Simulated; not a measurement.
# In3GaN4: a sublattice displacement scan and further scans, part 2 of 2

The task, for In3GaN4: map the energy as every In atom is pushed off its site and compute energies and forces of randomly disturbed cells.

DFT PBE, scalar-relativistic, plane waves, PAW. Earlier steps stand in the parts before.

## 13. rms move = 0.165 Å

Contents of input.yaml:

```yaml
crystal:
  lattice:
    - [3.6056718402, 0.0091550706, -0.0274262599]
    - [-1.7949073964, 3.0399121957, -0.0237722163]
    - [-0.0893007786, -0.1409352251, 11.3977549012]
  atoms:
    - { symbol: In, position: [0.0187451175, 0.0540382582, 0.766987918] }
    - { symbol: In, position: [0.3360992587, 0.6636100613, 0.0185813093] }
    - { symbol: In, position: [0.3429673316, 0.699507915, 0.4900041155] }
    - { symbol: Ga, position: [-0.0388492195, -0.0566444319, 0.2281052503] }
    - { symbol: "N", position: [0.0034154814, -0.023600659, 0.0694296779] }
    - { symbol: "N", position: [-0.0105531256, 0.0031473082, 0.5633406134] }
    - { symbol: "N", position: [0.3179946818, 0.6255040729, 0.2938488705] }
    - { symbol: "N", position: [0.3635138075, 0.701104142, 0.8105002451] }
basis:
  ecutwfc: 420
kpoints:
  mp_grid: { grid: [12, 12, 4] }
hamiltonian:
  xc: pbe
scf:
  occupations: { method: gaussian, width: 0.15 }
output:
  forces: true
  stress: true
  eigenvalues: true
```

The run is started by

```bash
$ dft run input.yaml --threads 2 --pin off --max-ram 5120MiB --backend cpu --events-out ev --progress --plain --runs-dir out
```

Output (excerpt; [...] marks lines left out):

```text
Warning: RAYON_NUM_THREADS=2 ignored (pool sized by the plan → 2); use --threads N
[...]
Pseudopotentials: kind: paw
Pseudopotential: In, paw, valence charge 13, recommended cutoff 420 eV (normal), In.paw
Pseudopotential: Ga, paw, valence charge 13, recommended cutoff 420 eV (normal), Ga.paw
Pseudopotential: N, paw, valence charge 5, recommended cutoff 420 eV (normal), N.paw
Functional definition: PBE
[...]
Crystal: 8 atoms, lattice volume = 125.091 Å³
Basis set: ecut = 420 eV, 2423 PW (Γ), exchange–correlation on 50×48×160 points (8 copies of the dense FFT grid, shifted against one another)
Bands: 44, of which v1, the nominal top of the filled ones, is band 36 counted from 1 (35 counted from 0)
Symmetry: 1 space group operations
Space group: P1 (ITA 1), of the structure as read, at distance tolerance 5.0e-5 Å
k-points: 292 of 576 (time reversal used)
[...]
SCF converged after 9 iterations
Free energy (F): -22111.253800 eV
[...]
E sigma→0 (E₀):  -22111.252560 eV
Entropy (-TS):   -0.002481 eV (-0.310 meV/atom)
Fermi energy:    9.156259 eV
[...]
--- Forces (eV/Å), atoms counted from 1 ---
  atom   1  In     0.55609197    -1.53504954    -2.21978867
  atom   2  In     0.41931924    -0.45409774    -1.79960903
  atom   3  In    -0.19334552    -0.60700099     0.61203578
  atom   4  Ga     0.22046297     0.30976846     4.39818122
  atom   5  N     -0.48434650     0.50236566    -1.61292161
  atom   6  N      0.25937811     0.54419453    -0.15682961
  atom   7  N     -0.16195228     0.02324566    -1.31084216
  atom   8  N     -0.61560453     1.21657730     2.08978021
[...]
--- Stress (GPa, compression-positive) ---
       -3.593618       0.202222       0.414893
        0.202222      -0.278560       2.689479
        0.414893       2.689479      -1.684965
  P = ⅓ Tr σ = -1.8524 GPa (-18.524 kbar)
--- Band table (eV; the first three rows and the last of 292) ---
[...]
```

Wall time 67 s (2 threads of Intel Xeon Platinum 8259CL at 2.50GHz (Skylake/Cascade Lake), shared host); peak memory 1.3 GiB.

## 14. Point rms move = 0.260 Å

Contents of input.yaml:

```yaml
crystal:
  lattice:
    - [3.490628992, 0.0, 0.0]
    - [-1.745314496, 3.0229733823, 0.0]
    - [0.0, 0.0, 11.3655995291]
  atoms:
    - { symbol: In, position: [0.0210265063, 0.0650128551, 0.7484418851] }
    - { symbol: In, position: [0.421672218, 0.7549532643, 0.0127581152] }
    - { symbol: In, position: [0.3344411639, 0.5672774546, 0.4822979252] }
    - { symbol: Ga, position: [-0.0020244325, 0.0023921877, 0.243941023] }
    - { symbol: "N", position: [0.0001680658, 0.0266683621, 0.067399082] }
    - { symbol: "N", position: [-0.0134885684, -0.0186938716, 0.5858872602] }
    - { symbol: "N", position: [0.2962881303, 0.6039613013, 0.273789441] }
    - { symbol: "N", position: [0.2752502499, 0.6650951132, 0.8262832682] }
basis:
  ecutwfc: 420
kpoints:
  mp_grid: { grid: [12, 12, 4] }
hamiltonian:
  xc: pbe
scf:
  occupations: { method: gaussian, width: 0.15 }
output:
  forces: true
  stress: true
  eigenvalues: true
  write_density: true
  write_potential: true
  elf: true
  volumetric_format: npy
```

The run is started by

```bash
$ dft run input.yaml --threads 2 --pin off --max-ram 5120MiB --backend cpu --events-out ev --progress --plain --runs-dir out
```

Output:

```text
Warning: RAYON_NUM_THREADS=2 ignored (pool sized by the plan → 2); use --threads N
Engine: dft, x86_64-unknown-linux-gnu
Pseudopotentials: kind: paw
Pseudopotential: In, paw, valence charge 13, recommended cutoff 420 eV (normal), In.paw
Pseudopotential: Ga, paw, valence charge 13, recommended cutoff 420 eV (normal), Ga.paw
Pseudopotential: N, paw, valence charge 5, recommended cutoff 420 eV (normal), N.paw
Functional definition: PBE
  parameter kappa = 0.804
  parameter beta = 0.06672455060314922
  exchange = pbe_x(kappa = kappa, mu = beta*pi^2/3)
  correlation = pbe_c(beta = beta)
Crystal: 8 atoms, lattice volume = 119.931 Å³
Basis set: ecut = 420 eV, 2323 PW (Γ), exchange–correlation on 48×48×160 points (8 copies of the dense FFT grid, shifted against one another)
Bands: 44, of which v1, the nominal top of the filled ones, is band 36 counted from 1 (35 counted from 0)
Symmetry: 1 space group operations
Space group: P1 (ITA 1), of the structure as read, at distance tolerance 4.9e-5 Å
k-points: 292 of 576 (time reversal used)
Non-local potential: In, projectors of the file, l = 0: 2, l = 1: 2, l = 2: 2, l = 3: 2
Non-local potential: Ga, projectors of the file, l = 0: 2, l = 1: 2, l = 2: 3, l = 3: 1
Non-local potential: N, projectors of the file, l = 0: 2, l = 1: 2, l = 2: 1
PAW form: soft (Blöchl's): semilocal exchange-correlation on the pseudo side does not see the compensation charge
PAW one-centre angular grid: In, 590 points (default); XC on 64 Gauss nodes
PAW one-centre angular grid: Ga, 590 points (default); XC on 64 Gauss nodes
PAW one-centre angular grid: N, 110 points (default); XC on 64 Gauss nodes
Initial density: superposition of atomic densities (neutral atoms: chi_scale 0, normalization atom), corrected by the library's trained network
Initial wavefunctions: pseudopotential atomic-orbital guess
Functional: x = pbe(κ = 0.804, μ = 0.2195149727645171), c = pbe(β = 0.06672455060314922)
SCF iter   1: F=—  HF=-22109.411274 eV  |F-HF|=—  |Δ(HF+E_count)|=         —  Δρ=4.01e-3  dr2=8.40e-2  ethr=1.77e-3  ⟨swp⟩=7.0  Hψ=50706  notcnv=0
preconditioner: auto → Kerker (q_TF=auto, 2.506 Å⁻¹)  [metal: Δε(μ)=0.091 eV  Ē_g=14.763 eV  σ=0.150 eV  W_gap=0.32  n_scr=38 (ndim 8)  ℏωp=28.8 eV  f_vac=0.008  D(μ)=0.27/eV (n_scr^D=2)]
SCF iter   2: F=—  HF=-22109.408419 eV  |F-HF|=—  |Δ(HF+E_count)|=   2.85e-3  Δρ=2.16e-3  dr2=4.83e-2  ethr=1.17e-4  ⟨swp⟩=1.0  Hψ=15184  notcnv=0
SCF iter   3: F=—  HF=-22109.404169 eV  |F-HF|=—  |Δ(HF+E_count)|=   4.25e-3  Δρ=7.64e-4  dr2=1.31e-2  ethr=6.71e-5  ⟨swp⟩=1.0  Hψ=12105  notcnv=0
SCF iter   4: F=—  HF=-22109.402101 eV  |F-HF|=—  |Δ(HF+E_count)|=   2.07e-3  Δρ=4.22e-4  dr2=1.72e-3  ethr=1.82e-5  ⟨swp⟩=1.8  Hψ=12666  notcnv=0
SCF iter   5: F=—  HF=-22109.401900 eV  |F-HF|=—  |Δ(HF+E_count)|=   2.00e-4  Δρ=2.25e-4  dr2=2.12e-4  ethr=2.38e-6  ⟨swp⟩=2.4  Hψ=17721  notcnv=0
SCF iter   6: F=—  HF=-22109.401912 eV  |F-HF|=—  |Δ(HF+E_count)|=   1.22e-5  Δρ=1.75e-4  dr2=5.86e-5  ethr=2.94e-7  ⟨swp⟩=2.0  Hψ=20649  notcnv=0
SCF iter   7: F=—  HF=-22109.401901 eV  |F-HF|=—  |Δ(HF+E_count)|=   1.13e-5  Δρ=6.70e-5  dr2=2.00e-5  ethr=8.14e-8  ⟨swp⟩=2.0  Hψ=21854  notcnv=0
SCF iter   8: F=—  HF=-22109.401900 eV  |F-HF|=—  |Δ(HF+E_count)|=   1.09e-6  Δρ=2.58e-5  dr2=5.48e-6  ethr=2.78e-8  ⟨swp⟩=2.2  Hψ=19795  notcnv=0
SCF iter   9: F=—  HF=-22109.401899 eV  |F-HF|=—  |Δ(HF+E_count)|=   4.49e-7  Δρ=9.71e-6  dr2=1.15e-6  ethr=7.61e-9  ⟨swp⟩=1.8  Hψ=13422  notcnv=0
SCF iter  10: F=—  HF=-22109.401899 eV  |F-HF|=—  |Δ(HF+E_count)|=   1.15e-7  Δρ=4.80e-6  dr2=2.58e-7  ethr=1.60e-9  ⟨swp⟩=1.7  Hψ=12960  notcnv=0
SCF iter  11: F=-22109.401899 eV  HF=-22109.401899 eV  |F-HF|=2.85e-8  |Δ(HF+E_count)|=   7.35e-9  Δρ=2.25e-6  dr2=3.96e-8  ethr=1.39e-10  ⟨swp⟩=13.9  Hψ=83255  notcnv=0
SCF 1 converged in 11 iterations: F = -22109.401899 eV  dr2 = 3.96e-8
SCF converged after 11 iterations
Free energy (F): -22109.401899 eV
Harris-Foulkes:  -22109.401899 eV  (|F-HF|=2.85e-8)
Internal energy: -22109.397857 eV  (E = F + TS)
E sigma→0 (E₀):  -22109.399878 eV
Entropy (-TS):   -0.004042 eV (-0.505 meV/atom)
Fermi energy:    9.803122 eV
--- Per-component energies (eV) ---
  E_band       = -52.554024
  E_kinetic    = 1364.750626
  E_local      = -6042.428957  (includes V_loc(G=0)·N_el)
  E_nonlocal   = 1720.285964
  E_hartree    = 2488.387246
  E_xc         = -951.292875
  E_vxc        = -656.797763  (∫ρ·V_xc dr)
  E_paw        = -14973.625858  (= ΣΔE_a)
  E_vpaw       = -1415.139256  (= ΣTr[D̂ρ^β])
  E_aug_tail   = 0.000313  (compensation charges beyond the density's cutoff)
  E_ewald      = -5715.474315
  E_smearing   = -0.004042  (= −TS)
  E_closure    = -0.000000  (closes the sum)
  Σ components = -22109.401899   (vs F -22109.401899, Δ=0.00e0)
--- Forces (eV/Å), atoms counted from 1 ---
  atom   1  In    -0.47532930    -1.04338085     5.51500408
  atom   2  In    -4.77539473    -2.97789549    -2.34433345
  atom   3  In    -0.29772388     1.14537418     1.27977367
  atom   4  Ga     0.01137550    -2.17180119    -1.98937950
  atom   5  N      4.61808805     2.47630428     2.66736348
  atom   6  N      0.17322481    -1.57943221    -7.58777040
  atom   7  N      0.18023642     2.40777598     2.47143334
  atom   8  N      0.56552831     1.74305693    -0.01211236
  max |Σ_I F_I| component: 2.11e-5 eV/Å
--- Stress (GPa, compression-positive) ---
        4.446869       3.733233       3.676666
        3.733233       5.911116       6.471728
        3.676666       6.471726      10.664742
  P = ⅓ Tr σ = 7.0076 GPa (70.076 kbar)
--- Band table (eV; the first three rows and the last of 292) ---
  k-point 0: bands = ["-6.6100", "-6.2050", "-6.1140", "-5.1998", "-5.1904", "-5.0679", "-5.0296", "-4.9912", "-4.9315", "-4.8948", "-4.8523", "-4.7111", "-4.7012", "-4.3950", "-3.9433", "-3.9072", "-3.7352", "-3.6177", "-3.5529", "-3.5401", "-3.5243", "-3.4030", "-2.9909", "-1.9730", "2.7491", "5.2475", "5.5570", "6.6921", "7.6848", "8.2134", "8.5313", "8.6634", "8.7443", "8.9091", "9.3247", "9.5390", "9.8192", "10.9319", "12.0024", "12.6684", "14.2993", "16.3077", "16.9099", "17.5239"]
  k-point 1: bands = ["-6.6084", "-6.2045", "-6.1166", "-5.2000", "-5.1904", "-5.0685", "-5.0285", "-4.9891", "-4.9338", "-4.8955", "-4.8515", "-4.7111", "-4.7012", "-4.4037", "-3.9434", "-3.9068", "-3.7356", "-3.6178", "-3.5529", "-3.5409", "-3.5246", "-3.4279", "-2.8909", "-2.0582", "2.9128", "4.6003", "6.2504", "6.6933", "7.6845", "7.9315", "8.3105", "8.5703", "8.7465", "9.2377", "9.4899", "9.6027", "9.8243", "10.7222", "11.9756", "12.7733", "14.2527", "16.3058", "17.0118", "17.6233"]
  k-point 2: bands = ["-6.6068", "-6.2040", "-6.1192", "-5.2001", "-5.1904", "-5.0691", "-5.0274", "-4.9867", "-4.9363", "-4.8961", "-4.8508", "-4.7111", "-4.7012", "-4.4122", "-3.9435", "-3.9064", "-3.7360", "-3.6179", "-3.5529", "-3.5418", "-3.5250", "-3.4461", "-2.7779", "-2.1627", "3.1421", "4.1738", "6.6861", "6.8679", "7.3839", "7.6881", "8.2807", "8.5681", "8.7508", "9.2746", "9.5071", "9.8036", "10.1410", "10.2828", "11.9579", "12.8680", "14.2048", "16.3050", "17.0898", "17.6553"]
  k-point 291: bands = ["-6.3186", "-6.1376", "-6.0901", "-5.1376", "-5.1293", "-5.0770", "-5.0383", "-4.9777", "-4.8873", "-4.8000", "-4.7533", "-4.6624", "-4.6086", "-3.8645", "-3.8202", "-3.6936", "-3.6624", "-3.6481", "-3.5242", "-3.4643", "-3.3994", "-1.9959", "-1.7440", "-1.4585", "2.5805", "3.9715", "4.3954", "4.9190", "5.8023", "6.1154", "6.3282", "7.4334", "7.6561", "7.8586", "8.1973", "9.0728", "10.9354", "11.3837", "12.4133", "13.8272", "13.9311", "15.1598", "15.9862", "16.4237"]
```

It took 90 s on 2 threads of Intel Xeon Platinum 8259CL at 2.50GHz (Skylake/Cascade Lake), shared host; peak memory 1.2 GiB.

Density in a lattice plane of the grid's cell (edges 3.49 and 11.37 Å, at 0.000 of the third edge), which holds In and Ga and N.

Values in e/Å³, 12 rows by 6 columns:
```
 0.06  0.06  0.09  0.13  0.11  0.06
 0.55  0.44  0.36  0.59  0.40  0.26
10.79  6.83  0.56  0.22  0.23  1.38
 1.00  0.61  0.15  0.05  0.09  0.43
 3.51  1.43  0.21  0.09  0.23  1.91
 0.41  0.34  0.38  0.31  0.17  0.26
 0.06  0.10  0.17  0.16  0.08  0.06
 0.27  0.20  0.21  0.21  0.15  0.16
47.02  2.35  0.43  0.43  0.29  1.94
 0.73  0.39  0.12  0.07  0.10  0.34
 3.51  2.05  0.28  0.10  0.18  1.07
 0.78  0.49  0.18  0.15  0.17  0.36
```
Columns run along the first of these edges and rows up along the second, over one cell in 6 and 12 even steps from the bottom left corner. Atoms in the plane (fractional): In at (0.07, 0.75), Ga at (0.00, 0.24), N at (0.03, 0.07), N at (0.98, 0.59).

ELF in the same plane.

Ten even steps from '0' (0.00) to '9' (0.80):
```
21111111
00135520
22379852
11259832
00224421
11321122
76310158
29820498
69621399
75222246
12232211
11222110
22344322
12478632
30378620
12233222
76410036
79930279
37941279
99621248
```
Columns run along the first of these edges and rows up along the second, over one cell in 8 and 20 even steps from the bottom left corner. Atoms in the plane (fractional): In at (0.07, 0.75), Ga at (0.00, 0.24), N at (0.03, 0.07), N at (0.98, 0.59).

Both are smooth fields of the valence electrons: close to the nuclei they are not physical.

The highest ELF values outside the cores: 0.86 in the shell around N, 0.7 Å from N; 0.86 on the N–Ga line, 0.7 Å from N; 0.84 on the N–In line, 0.7 Å from N.

## 15. Point rms move = 0.126 Å

Contents of input.yaml:

```yaml
crystal:
  lattice:
    - [3.6146146839, 0.0380265968, -0.0256823361]
    - [-1.7743753431, 3.1259406063, -0.1402652472]
    - [-0.083622507, -0.5756405967, 11.1437846353]
  atoms:
    - { symbol: In, position: [-0.0019481727, -0.001087199, 0.7360750464] }
    - { symbol: In, position: [0.3145305595, 0.6599119784, 0.0057771137] }
    - { symbol: In, position: [0.3474767477, 0.6533526403, 0.4965539542] }
    - { symbol: Ga, position: [-0.0057156449, -0.0300029861, 0.2468706386] }
    - { symbol: "N", position: [-0.0051283323, 0.0247278459, 0.0872810034] }
    - { symbol: "N", position: [-0.0048357766, 0.0300146885, 0.5538100873] }
    - { symbol: "N", position: [0.3450511258, 0.6304201598, 0.2967095535] }
    - { symbol: "N", position: [0.3439028268, 0.6993295388, 0.8177206031] }
basis:
  ecutwfc: 420
kpoints:
  mp_grid: { grid: [12, 12, 4] }
hamiltonian:
  xc: pbe
scf:
  occupations: { method: gaussian, width: 0.15 }
output:
  forces: true
  stress: true
  eigenvalues: true
```

The run is started by

```bash
$ dft run input.yaml --threads 2 --pin off --max-ram 5120MiB --backend cpu --events-out ev --progress --plain --runs-dir out
```

Output (excerpt; [...] marks lines left out):

```text
Warning: RAYON_NUM_THREADS=2 ignored (pool sized by the plan → 2); use --threads N
[...]
Pseudopotentials: kind: paw
Pseudopotential: In, paw, valence charge 13, recommended cutoff 420 eV (normal), In.paw
Pseudopotential: Ga, paw, valence charge 13, recommended cutoff 420 eV (normal), Ga.paw
Pseudopotential: N, paw, valence charge 5, recommended cutoff 420 eV (normal), N.paw
Functional definition: PBE
[...]
Crystal: 8 atoms, lattice volume = 126.342 Å³
Basis set: ecut = 420 eV, 2431 PW (Γ), exchange–correlation on 50×50×150 points (8 copies of the dense FFT grid, shifted against one another)
Bands: 44, of which v1, the nominal top of the filled ones, is band 36 counted from 1 (35 counted from 0)
Symmetry: 1 space group operations
Space group: P1 (ITA 1), of the structure as read, at distance tolerance 5.0e-5 Å
k-points: 292 of 576 (time reversal used)
[...]
SCF converged after 8 iterations
Free energy (F): -22111.099997 eV
[...]
E sigma→0 (E₀):  -22111.099527 eV
Entropy (-TS):   -0.000939 eV (-0.117 meV/atom)
Fermi energy:    8.736602 eV
[...]
--- Forces (eV/Å), atoms counted from 1 ---
  atom   1  In    -0.07669187     0.21564272     2.94613277
  atom   2  In     0.04888156     0.19875827     1.46800822
  atom   3  In    -0.91558769     0.36554036    -1.55270507
  atom   4  Ga     0.20403096    -0.18259576     2.03931181
  atom   5  N     -0.03391925    -0.44205543    -3.48997329
  atom   6  N      0.90525075    -0.38603231    -0.67356888
  atom   7  N     -0.28424950     0.45088408     0.69225596
  atom   8  N      0.15228073    -0.22012547    -1.42944564
[...]
--- Stress (GPa, compression-positive) ---
       -9.887806       0.147925       1.852776
        0.147925      -9.267946       4.214327
        1.852776       4.214327       7.836121
  P = ⅓ Tr σ = -3.7732 GPa (-37.732 kbar)
--- Band table (eV; the first three rows and the last of 292) ---
[...]
```

It took 64 s on 2 threads of Intel Xeon Platinum 8259CL at 2.50GHz (Skylake/Cascade Lake), shared host; peak memory 1.3 GiB.

## 16. The scan collected

Collected from the runs (energy zero: the undisturbed cell):

```
rms move (Å)  ΔE (meV/atom)  largest force (eV/Å)  shortest distance (Å)  pressure (GPa)
       0.000            0.0                  0.00                   1.95             0.0
       0.126          156.1                  3.52                   1.81            -3.8
       0.165          136.9                  4.41                   1.82            -1.9
       0.260          368.4                  7.75                   1.85             7.0
```

## 17. Results

This closing draws on all 2 parts.

| quantity | value |
| --- | --- |
| force constant along x, from the points at -0.250, 0 and 0.125 Å (sublattice displacement scan) | 31.34 eV/Å² for the 3 moved atoms together |
| costliest cell (random displacements) | 368.4 meV/atom at an rms move of 0.260 Å |
| step 6, run with accuracy medium (against step 5) | 0.0 meV/atom |
| step 8, run with chi_scale 0.1, accuracy low (against step 7) | 0.0 meV/atom |

**Reading.** Sublattice displacement scan: the restoring force grows by 31.34 eV/Å per Å near the site for the 3 atoms together, 10.45 on average. The step of 0.25 Å is wide, so anharmonic terms mix in. No sampled point lies below the undisturbed cell. The well is lopsided: x = 0.500 Å costs 5027 meV against 3350 meV on the other side, and the dearer side brings atoms closer together. A gap opens on the mesh, up to 0.20 eV. Random displacements: the cost runs from 136.9 to 368.4 meV/atom. Energy over the square of the rms move lies between 5.0 and 9.8 eV/Å² per atom; a harmonic solid under isotropic random moves would keep it roughly constant, while strain and close contacts change it. The final runs have no spin polarisation, so no magnetic state was tried and one may lie lower. Where forces pass 15 eV/Å atoms stand far too close, the PAW spheres overlap strongly and those numbers are rough.
